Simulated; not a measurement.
# Ga2O3: Fe on a Ga site, part 4 of 4

What does an Fe on a Ga site cost in Ga2O3, and how do its neighbours move? It is set in a cell of 40 host atoms.

DFT PBE, scalar-relativistic, plane waves, PAW. Earlier steps stand in the parts before.

### 12 The log goes on: Fe on a Ga site (i), charge +0, atoms relaxed at the host's cell, started again with a moment of 1 muB

Output, continued:

```text
  atom   1  Fe    -0.00872830    -0.00224264    -0.01417558
  atom   2  Ga     0.01079814    -0.00508425    -0.01109550
  atom   3  Ga    -0.00969875     0.01012099    -0.00835129
  atom   4  Ga     0.00866005    -0.00430017    -0.00202509
  atom   5  Ga     0.01470601     0.00073380    -0.02087730
  atom   6  Ga     0.00804339     0.00636170     0.00137501
  atom   7  Ga     0.00190328    -0.00184503    -0.01729033
  atom   8  Ga     0.00475771    -0.00181807     0.00248025
  atom   9  Ga    -0.00593931    -0.00834565     0.01534646
  atom  10  Ga    -0.00500776     0.00261849     0.02052799
  atom  11  Ga    -0.00564389    -0.00292279    -0.01155840
  atom  12  Ga     0.00182540     0.00811333    -0.00017397
  atom  13  Ga    -0.00692051     0.01306359     0.00845255
  atom  14  Ga     0.00374246     0.00226704     0.00054470
  atom  15  Ga     0.00786282    -0.00546612     0.00448778
  atom  16  Ga     0.01455522    -0.00996000     0.00809675
  atom  17  O      0.00656663     0.00034931    -0.00135993
  atom  18  O      0.00097636     0.00592738    -0.00319978
  atom  19  O      0.00203283    -0.00648987    -0.00170425
  atom  20  O      0.00651489    -0.00254785     0.00277587
  atom  21  O     -0.00441496    -0.00218293     0.00131581
  atom  22  O     -0.00722770     0.00023292     0.00032403
  atom  23  O     -0.00373549    -0.00137945     0.00222861
  atom  24  O     -0.00574155     0.00001447    -0.00552684
  atom  25  O     -0.00463368     0.00416345     0.00188229
  atom  26  O     -0.00541760     0.00533807    -0.00043768
  atom  27  O     -0.00770201    -0.00384480     0.00779795
  atom  28  O     -0.00096137     0.00101428    -0.00518848
  atom  29  O     -0.00838608    -0.00622487     0.00249763
  atom  30  O     -0.00437263     0.00508023     0.00780666
  atom  31  O      0.00206031    -0.00206726    -0.00568183
  atom  32  O     -0.00492827     0.00646967     0.00720413
  atom  33  O     -0.00323856     0.00920584     0.01261815
  atom  34  O     -0.00068731    -0.00059264     0.00830928
  atom  35  O      0.00606755    -0.00716145    -0.02268306
  atom  36  O      0.00649730    -0.01086309     0.00201498
  atom  37  O     -0.00233575     0.00002485    -0.00005515
  atom  38  O     -0.00072113     0.00246383     0.00166253
  atom  39  O     -0.00432328    -0.00473543     0.00381373
  atom  40  O      0.00320149     0.00651105     0.00781288
  max |Σ_I F_I| component: 8.42e-6 eV/Å
--- Band table (eV) ---
[... 2 lines left out ...]
--- Relaxed structure (2 steps of the walk, 2 accepted, 0 SCFs on fresh bases) ---
  F+E_penalty+E_count = -74855.43684036 eV   max|allowed force component| = 2.268e-2 eV/Å
  atoms:
    - { symbol: Fe, position: [0.8549407082, 0.8313068207, 0.8415126808000002] }
    - { symbol: Ga, position: [0.09830707720000009, 0.5851416701, 0.5855833231] }
    - { symbol: Ga, position: [0.5968502769, 0.08561013039999996, 0.08722799100000006] }
    - { symbol: Ga, position: [0.34861474009999993, 0.3342067514, 0.33794222590000006] }
    - { symbol: Ga, position: [0.9005630422000002, 0.4155375237, 0.41318615010000004] }
    - { symbol: Ga, position: [0.15092183150000002, 0.1667768824, 0.16307405800000002] }
    - { symbol: Ga, position: [0.6524679232000001, 0.6666125491000001, 0.6631864548000002] }
    - { symbol: Ga, position: [0.40266241920000007, 0.9161011435000002, 0.9126382199000003] }
    - { symbol: Ga, position: [0.036945209200000106, 0.7857353472000002, 0.1717993329] }
    - { symbol: Ga, position: [0.28835941470000004, 0.5347402415, 0.9202646759000003] }
    - { symbol: Ga, position: [0.7848944315999999, 0.03479806860000001, 0.4204217519] }
    - { symbol: Ga, position: [0.5344810109, 0.28513134320000005, 0.6707669572000001] }
    - { symbol: Ga, position: [0.7132600377000001, 0.46424076, 0.08062043410000003] }
    - { symbol: Ga, position: [0.9658588978999999, 0.21644472370000012, 0.8303799007] }
    - { symbol: Ga, position: [0.4649143169, 0.7144457171999999, 0.33099902220000005] }
    - { symbol: Ga, position: [0.21657855850000007, 0.9661160893000003, 0.5793030872000002] }
    - { symbol: O, position: [1.0026497486000001, 0.009152346399999955, 0.7443191397000001] }
    - { symbol: O, position: [0.2502457918, 0.7580188642999999, 0.4953286531000002] }
    - { symbol: O, position: [0.7510671771000001, 0.25612620080000004, 0.9950870034000001] }
    - { symbol: O, position: [0.49891819020000006, 0.5078795353000001, 0.24494494230000008] }
    - { symbol: O, position: [0.7500104731, 0.24146073119999995, 0.5069782794000001] }
    - { symbol: O, position: [0.0003205463000000297, 0.9935539760000001, 0.2562445070000001] }
    - { symbol: O, position: [0.5009281681999999, 0.4931424540000001, 0.7551369827000001] }
    - { symbol: O, position: [0.24875106049999998, 0.7439957224, 0.004943043500000063] }
    - { symbol: O, position: [0.08774365459999997, 0.5648036069, 0.34742496860000016] }
    - { symbol: O, position: [0.33711835560000003, 0.31582256410000004, 0.09827882570000002] }
    - { symbol: O, position: [0.8387742949000001, 0.8130414787000001, 0.5946972266] }
    - { symbol: O, position: [0.5832104429000001, 0.06814459770000003, 0.8499467367000002] }
    - { symbol: O, position: [0.6594444265999999, 0.6831299757000001, 0.9029882347] }
    - { symbol: O, position: [0.9133204113, 0.43523185900000005, 0.6526475446000001] }
    - { symbol: O, position: [0.4130962445, 0.9346077546000001, 0.15361062450000001] }
    - { symbol: O, position: [0.1623954733000001, 0.18582806799999999, 0.4020384155000001] }
    - { symbol: O, position: [0.4290432034000001, 0.900768161, 0.6804445864000002] }
    - { symbol: O, position: [0.6779048181000001, 0.6483950186000003, 0.4317724659] }
    - { symbol: O, position: [0.1779884907, 0.1491103029, 0.9328278536000001] }
    - { symbol: O, position: [0.9263991884000002, 0.39986293240000004, 0.1817273231] }
    - { symbol: O, position: [0.3221121655, 0.3516874043000001, 0.5682773303000002] }
    - { symbol: O, position: [0.5721023311, 0.1018129639, 0.31841625780000005] }
    - { symbol: O, position: [0.07581020960000007, 0.5984750625000002, 0.8183290052000001] }
    - { symbol: O, position: [0.8227733607000001, 0.8515690703000001, 0.071181033] }
--- Löwdin populations: 40 sites ---
  site symbol       q [e]    m [muB]
     0     Fe     14.4054     3.9600
     1     Ga     11.9879     0.0041
     2     Ga     11.9880     0.0036
     3     Ga     11.9761    -0.0006
     4     Ga     11.9730    -0.0004
     5     Ga     11.9730     0.0000
     6     Ga     11.9868     0.0023
     7     Ga     11.9896     0.0009
     8     Ga     11.9625     0.0050
     9     Ga     11.9624     0.0051
    10     Ga     11.9611     0.0022
    11     Ga     11.9609     0.0020
    12     Ga     11.9675     0.0012
    13     Ga     11.9647     0.0030
    14     Ga     11.9557     0.0003
    15     Ga     11.9591     0.0056
    16      O      6.7076     0.1691
    17      O      6.6527     0.0026
    18      O      6.6532     0.0061
    19      O      6.6526     0.0024
    20      O      6.6539     0.0003
    21      O      6.6516     0.0098
    22      O      6.6507     0.0137
    23      O      6.6537     0.0026
    24      O      6.6337     0.0052
    25      O      6.6334     0.0062
    26      O      6.6902     0.0845
    27      O      6.6906     0.0853
    28      O      6.6946     0.1130
    29      O      6.6346     0.0072
    30      O      6.6352     0.0039
    31      O      6.6325     0.0053
    32      O      6.6579     0.0061
    33      O      6.6569     0.0059
    34      O      6.6571     0.0135
    35      O      6.6597     0.0003
    36      O      6.6582     0.0066
    37      O      6.6583     0.0060
    38      O      6.7049     0.2125
    39      O      6.7032     0.2157
  spilling = 0.003237 (of n_electrons = 355.000000)
```

It took 81 s on 4 threads of AMD EPYC (Zen 3), shared host; peak memory 0.93 GiB.

The steps of the relaxation:

```csv
step,energy from step 1 (eV/cell),largest force component (eV/Å)
1,0.0000,0.0227
2,0.0000,0.0227
```

Step 1 is the start. Step 2 solves the same geometry again.

Total moment 5.00 μB. The largest moments inside atomic spheres (μB): Fe1 (3.75).

Both starts end within 3 meV of each other, with 5.00 and 5.00 μB.

### 13 Formation energy and levels

| charge | E(defect cell) - E(host) (eV) | formation energy (eV) | moment over the host's (μB) | largest move (Å) | neighbours |
| --- | --- | --- | --- | --- | --- |
| 0 | -695.765 | 1.70 | 5.00 | 0.06 | 2 O at 1.96 Å, 1 O at 1.98 Å, 1 O at 2.10 Å, 1 O at 2.18 Å, 1 O at 2.19 Å |

Atoms are taken from and returned to the elements' standard states: Ga -3783.020 eV, Fe -4480.485 eV an atom at this level.

### 14 Summary of results

The summary covers parts 1 to 4. Changes of volume or cell count from the first structure of part 1.

| quantity | value |
| --- | --- |
| relaxed cell (conventional) | a = 12.454 Å, b = 3.083 Å, c = 5.878 Å, α = 90.00°, β = 103.70°, γ = 90.00° |
| space group (0.01 Å) | C2/m (No. 12) |
| volume | 10.96 Å³/atom |
| formation energy (elements from runs with the same settings, not shown) | -1.82 eV/atom |
| host gap | 2.01 eV |
| formation energy, neutral (Γ alone, not converged) | 1.70 eV |
| moment, neutral (Γ alone) | 5.00 μB |
| nearest atoms after relaxation, one image of each, neutral | 2 O at 1.96 Å, 1 O at 1.98 Å, 1 O at 2.10 Å, 1 O at 2.18 Å, 1 O at 2.19 Å |
| step 4, run with eigensolver.kind davidson (against step 3) | 0.0 meV/atom |

Relaxation raised the volume by 3.7 %. The zone centre alone is far too coarse a mesh for this cell, so these numbers show that error and are not the defect's properties. The neutral defect changes the cell's moment by 5.00 μB. With 40 host sites the defect feels its images, so energies are good to tenths of an eV at best. Other minima may exist.
